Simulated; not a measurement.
# LaAs: response to strain

LaAs is deformed so: equal xx and yy strain of -2 %. What stress and forces result, by LAPW, PAW and all-electron datasets made for the crystal?

Method: DFT PBEsol, scalar-relativistic.

### Step 1. Starting point

Symmetry: Fm-3m, No. 225, cubic system. Conventional cell: a = 6.125 Å, b = 6.125 Å, c = 6.125 Å, α = 90.00°, β = 90.00°, γ = 90.00°. La (site symmetry m-3m) is surrounded by 6 As at 3.06 Å. As (site symmetry m-3m) is surrounded by 6 La at 3.06 Å.

Coordinates:

```
La As
1.0
     0.00000    3.06250    3.06250
     3.06250    0.00000    3.06250
     3.06250    3.06250    0.00000
La As
1 1
Direct
  0.00000 0.00000 0.00000
  0.50000 0.50000 0.50000
```

Atoms are numbered in the order of the input: La1, As2.

### Step 2. After the deformation

Space group Fm-3m before, I4/mmm after.

### Step 3. Full-potential LAPW

input.yaml reads:

```yaml
crystal:
  lattice:
    - [0.0, 3.00125, 3.0625]
    - [3.00125, 0.0, 3.0625]
    - [3.00125, 3.00125, 0.0]
  atoms:
    - { symbol: La, position: [0.0, 0.0, 0.0] }
    - { symbol: As, position: [0.5, 0.5, 0.5] }
kpoints:
  mp_grid: { grid: [12, 12, 12] }
  band_path:
    path:
      - [0.0, 0.0, 0.0]
      - [0.0, 0.5, 0.5]
      - [0.25, 0.75, 0.5]
      - [0.0, 0.5, 0.0]
      - [0.0, 0.0, 0.0]
      - [0.5, 0.5, 0.0]
      - [0.37005, 0.62995, 0.0]
      - [-0.37005, 0.37005, 0.0]
      - [0.0, 0.0, 0.0]
    npoints: 5
scf:
  occupations: { method: fermi_dirac, width: 0.05 }
hamiltonian:
  xc: pbesol
  pseudopotentials: { kind: all_electron, lapw: { basis_error: 0.001 } }
output:
  forces: true
  stress: true
  eigenvalues: true
```

The run is started by

```
> dft run input.yaml --threads 1 --pin off --max-ram 3072MiB --backend cpu --events-out ev --progress --plain --runs-dir out
```

Output (excerpt; [...] marks lines left out):

```text
LAPW: plane waves up to 6.891 Å⁻¹, error target 1.0e-3 eV per atom; small_component_spin mean_spin; As in spheres of 1.487 Å, 23 of its electrons in bands, Dirac shells []; La in spheres of 1.515 Å, 29 of its electrons in bands, Dirac shells []
[...]
Pseudopotentials: kind: all_electron
Pseudopotential: La, LAPW, valence charge 29, Koelling and Harmon's equation, gaussian nucleus
Pseudopotential: As, LAPW, valence charge 23, Koelling and Harmon's equation, gaussian nucleus
Functional definition: PBEsol
[...]
Crystal: 2 atoms, lattice volume = 55.171 Å³
Basis set: ecut = 180.89528230410264 eV, 315 PW (Γ), exchange–correlation at level 2
Bands: 32, of which v1, the nominal top of the filled ones, is band 26 counted from 1 (25 counted from 0)
Symmetry: 16 space group operations
Space group: I4/mmm (ITA 139), of the structure as read, at distance tolerance 3.8e-5 Å
k-points: 163 of 1728
[...]
SCF iter   1: F=—  HF=-292503.460036 eV  |F-HF|=—  |Δ(HF+E_count)|=         —  Δρ=2.40e-2  dr2=6.66e-1  ethr=1.28e-3  ⟨swp⟩=2.0  Hψ=32937  notcnv=0
[...]
the basis was enlarged: its passes take 139.9 KiB over the memory plan, 1 of 1 planned eigensolver slots
[...]
SCF iter   9: F=-292503.290435 eV  HF=-292503.290435 eV  |F-HF|=5.36e-9  |Δ(HF+E_count)|=   5.26e-8  Δρ=9.81e-6  dr2=7.69e-8  ethr=8.55e-10  ⟨swp⟩=2.0  Hψ=15994  notcnv=0
[...]
NSCF: frozen V_eff on 41 k-points
SCF converged after 9 iterations
Free energy (F): -292503.290435 eV
[...]
E sigma→0 (E₀):  -292503.289585 eV
Entropy (-TS):   -0.001700 eV (-0.850 meV/atom)
Fermi energy:    12.804243 eV
[...]
--- Forces (eV/Å), atoms counted from 1 ---
  atom   1  La     0.00000000     0.00000000     0.00000000
  atom   2  As     0.00000000     0.00000000    -0.00000000
[...]
--- Stress (GPa, compression-positive) ---
        3.727868       0.000000       0.000000
        0.000000       3.727868       0.000000
        0.000000       0.000000       0.403973
  P = ⅓ Tr σ = 2.6199 GPa (26.199 kbar)
--- Band table (eV; the first three rows and the last of 163) ---
[...]
```

Wall time 45 s (1 thread of Arm Neoverse V2, shared host); peak memory 0.57 GiB.

In short: pressure 2.62 GPa; no gap.

### Step 4. PAW with frozen cores

input.yaml reads:

```yaml
crystal:
  lattice:
    - [0.0, 3.00125, 3.0625]
    - [3.00125, 0.0, 3.0625]
    - [3.00125, 3.00125, 0.0]
  atoms:
    - { symbol: La, position: [0.0, 0.0, 0.0] }
    - { symbol: As, position: [0.5, 0.5, 0.5] }
kpoints:
  mp_grid: { grid: [12, 12, 12] }
scf:
  occupations: { method: fermi_dirac, width: 0.05 }
hamiltonian:
  xc: pbesol
  pseudopotentials: { kind: paw }
output:
  forces: true
  stress: true
  eigenvalues: true
  efg: { contact_densities: true }
```

The run is started by

```
> dft run input.yaml --threads 1 --pin off --max-ram 3072MiB --backend cpu --events-out ev --progress --plain --runs-dir out
```

Output (excerpt; [...] marks lines left out):

```text
La: output.efg is read without spin–orbit coupling, which moves field gradients at and beside such atoms by some per cent and up to a factor of two; PAW files take it under magnetization.noncollinear and magnetization.spin_orbit
[...]
Pseudopotentials: kind: paw
Pseudopotential: La, paw, valence charge 11, recommended cutoff 420 eV (normal)
Pseudopotential: As, paw, valence charge 15, recommended cutoff 420 eV (normal)
Functional definition: PBEsol
[...]
Crystal: 2 atoms, lattice volume = 55.171 Å³
Basis set: ecut = 420 eV, 1075 PW (Γ), exchange–correlation on 60×60×60 points (8 copies of the dense FFT grid, shifted against one another)
Bands: 17, of which v1, the nominal top of the filled ones, is band 13 counted from 1 (12 counted from 0)
Symmetry: 16 space group operations
Space group: I4/mmm (ITA 139), of the structure as read, at distance tolerance 3.8e-5 Å
k-points: 163 of 1728
[...]
  atom   1  La    -0.00000000     0.00000000     0.00000000
  atom   2  As     0.00000000     0.00000000     0.00000000
[...]
--- Stress (GPa, compression-positive) ---
        3.696291       0.000000       0.000000
        0.000000       3.696291       0.000000
        0.000000      -0.000000       0.375546
  P = ⅓ Tr σ = 2.5894 GPa (25.894 kbar)
--- PAW observables at the nuclei: V_zz in 10²¹ V/m², potentials from the cell's mean, atoms counted from 1 ---
  atom   1  La V_zz =    +2.987464   η = 0.0000   by run symmetry: allowed
            electrostatic potential = -9876.104223 V   contact ρ = 2244023.047882 e/Å³
  atom   2  As V_zz =    +1.518072   η = 0.0000   by run symmetry: allowed
            electrostatic potential = -4519.095273 V   contact ρ = 235051.107228 e/Å³
--- Band table (eV; the first three rows and the last of 163) ---
  k-point 0: bands = ["-23.5042", "-23.5020", "-23.4906", "-23.4906", "-23.4879", "-21.3034", "-4.8515", "-4.8515", "-4.8389", "0.5084", "10.5872", "10.6639", "10.6639", "12.0307", "12.1963", "12.1963", "13.0130"]
[...]
```

Run time: 12 s. Hardware: 1 thread of Arm Neoverse V2, shared host; peak memory 0.5 GiB.

In short: pressure 2.59 GPa; no gap; Vzz La1 2.99 (η = 0.00), As2 1.52 (η = 0.00) (10²¹ V/m²).

### Step 5. All-electron PAW on datasets made for the crystal

Changes to input.yaml since step 4:

```diff
@@ -14,3 +14,3 @@
   xc: pbesol
-  pseudopotentials: { kind: paw }
+  pseudopotentials: { kind: all_electron, datasets: crystal }
 output:
```

The run is started by

```
> dft run input.yaml --threads 1 --pin off --max-ram 3072MiB --backend cpu --events-out ev --progress --plain --runs-dir out
```

Output (excerpt; [...] marks lines left out):

```text
[...]
La: output.efg is read without spin–orbit coupling, which moves field gradients at and beside such atoms by some per cent and up to a factor of two; PAW files take it under magnetization.noncollinear and magnetization.spin_orbit
[...]
Pseudopotentials: kind: all_electron
Pseudopotential: La, paw, valence charge 11, recommended cutoff 300 eV (normal), Koelling and Harmon's equation, gaussian nucleus
Pseudopotential: As, paw, valence charge 15, recommended cutoff 300 eV (normal), Koelling and Harmon's equation, gaussian nucleus
Functional definition: PBEsol
[...]
Crystal: 2 atoms, lattice volume = 55.171 Å³
Basis set: ecut = 300 eV, 641 PW (Γ), exchange–correlation on 50×50×48 points (8 copies of the dense FFT grid, shifted against one another)
Bands: 17, of which v1, the nominal top of the filled ones, is band 13 counted from 1 (12 counted from 0)
[...]
--- Forces (eV/Å), atoms counted from 1 ---
  atom   1  La    -0.00000000    -0.00000000     0.00000000
  atom   2  As     0.00000000     0.00000000     0.00000000
[...]
--- Stress (GPa, compression-positive) ---
        3.725563       0.000000       0.000000
        0.000000       3.725563      -0.000000
        0.000000       0.000000       0.401743
  P = ⅓ Tr σ = 2.6176 GPa (26.176 kbar)
--- PAW observables at the nuclei: V_zz in 10²¹ V/m², potentials from the cell's mean, atoms counted from 1 ---
  atom   1  La V_zz =    +3.039419   η = 0.0000   by run symmetry: allowed
            electrostatic potential = -9873.918549 V   contact ρ = 2243571.478741 e/Å³
  atom   2  As V_zz =    +1.519580   η = 0.0000   by run symmetry: allowed
            electrostatic potential = -4517.414086 V   contact ρ = 235120.273902 e/Å³
--- Band table (eV; the first three rows and the last of 163) ---
  k-point 0: bands = ["-21.2172", "-21.2154", "-21.2037", "-21.2037", "-21.2013", "-19.0157", "-2.5659", "-2.5659", "-2.5529", "2.7919", "12.8731", "12.9499", "12.9499", "14.3140", "14.4797"]
[...]
```

Run time: 43 s. Hardware: 1 thread of Arm Neoverse V2, shared host; peak memory 0.85 GiB.

This run gives: pressure 2.62 GPa; no gap; Vzz La1 3.04 (η = 0.00), As2 1.52 (η = 0.00) (10²¹ V/m²).

### Step 6. Stress and forces compared

Stress (GPa, compression positive):

```
          method    xx    yy    zz    yz    xz    xy
            LAPW  3.73  3.73  0.40  0.00  0.00  0.00
             PAW  3.70  3.70  0.38  0.00  0.00  0.00
crystal datasets  3.73  3.73  0.40  0.00  0.00  0.00
```

| method | pressure (GPa) | Vzz La1 (10²¹ V/m²) | Vzz As2 (10²¹ V/m²) | SCF cycles, all passes |
| --- | --- | --- | --- | --- |
| LAPW | 2.62 | – | – | 9 |
| PAW | 2.59 | 2.99 | 1.52 | 6 |
| crystal datasets | 2.62 | 3.04 | 1.52 | 13 |

### Step 7. Results

```
                                 quantity                                           value
                                 pressure  LAPW 2.62, PAW 2.59, crystal datasets 2.62 GPa
largest shear or deviatoric stress (LAPW)                                        2.22 GPa
```

**Reading.** The largest part of the stress beyond the pressure is 2.22 GPa in size, in the zz component; the atoms are carried along and not relaxed. No run of the undeformed cell stands beside it, so the pressure holds what the given cell had before the change. PAW: stress within 0.03 GPa of LAPW. Crystal datasets: stress within 0.01 GPa of LAPW. Spin-orbit coupling is left out, though the cell holds La; in elements this heavy it can shift bands and gaps by tenths of an eV.
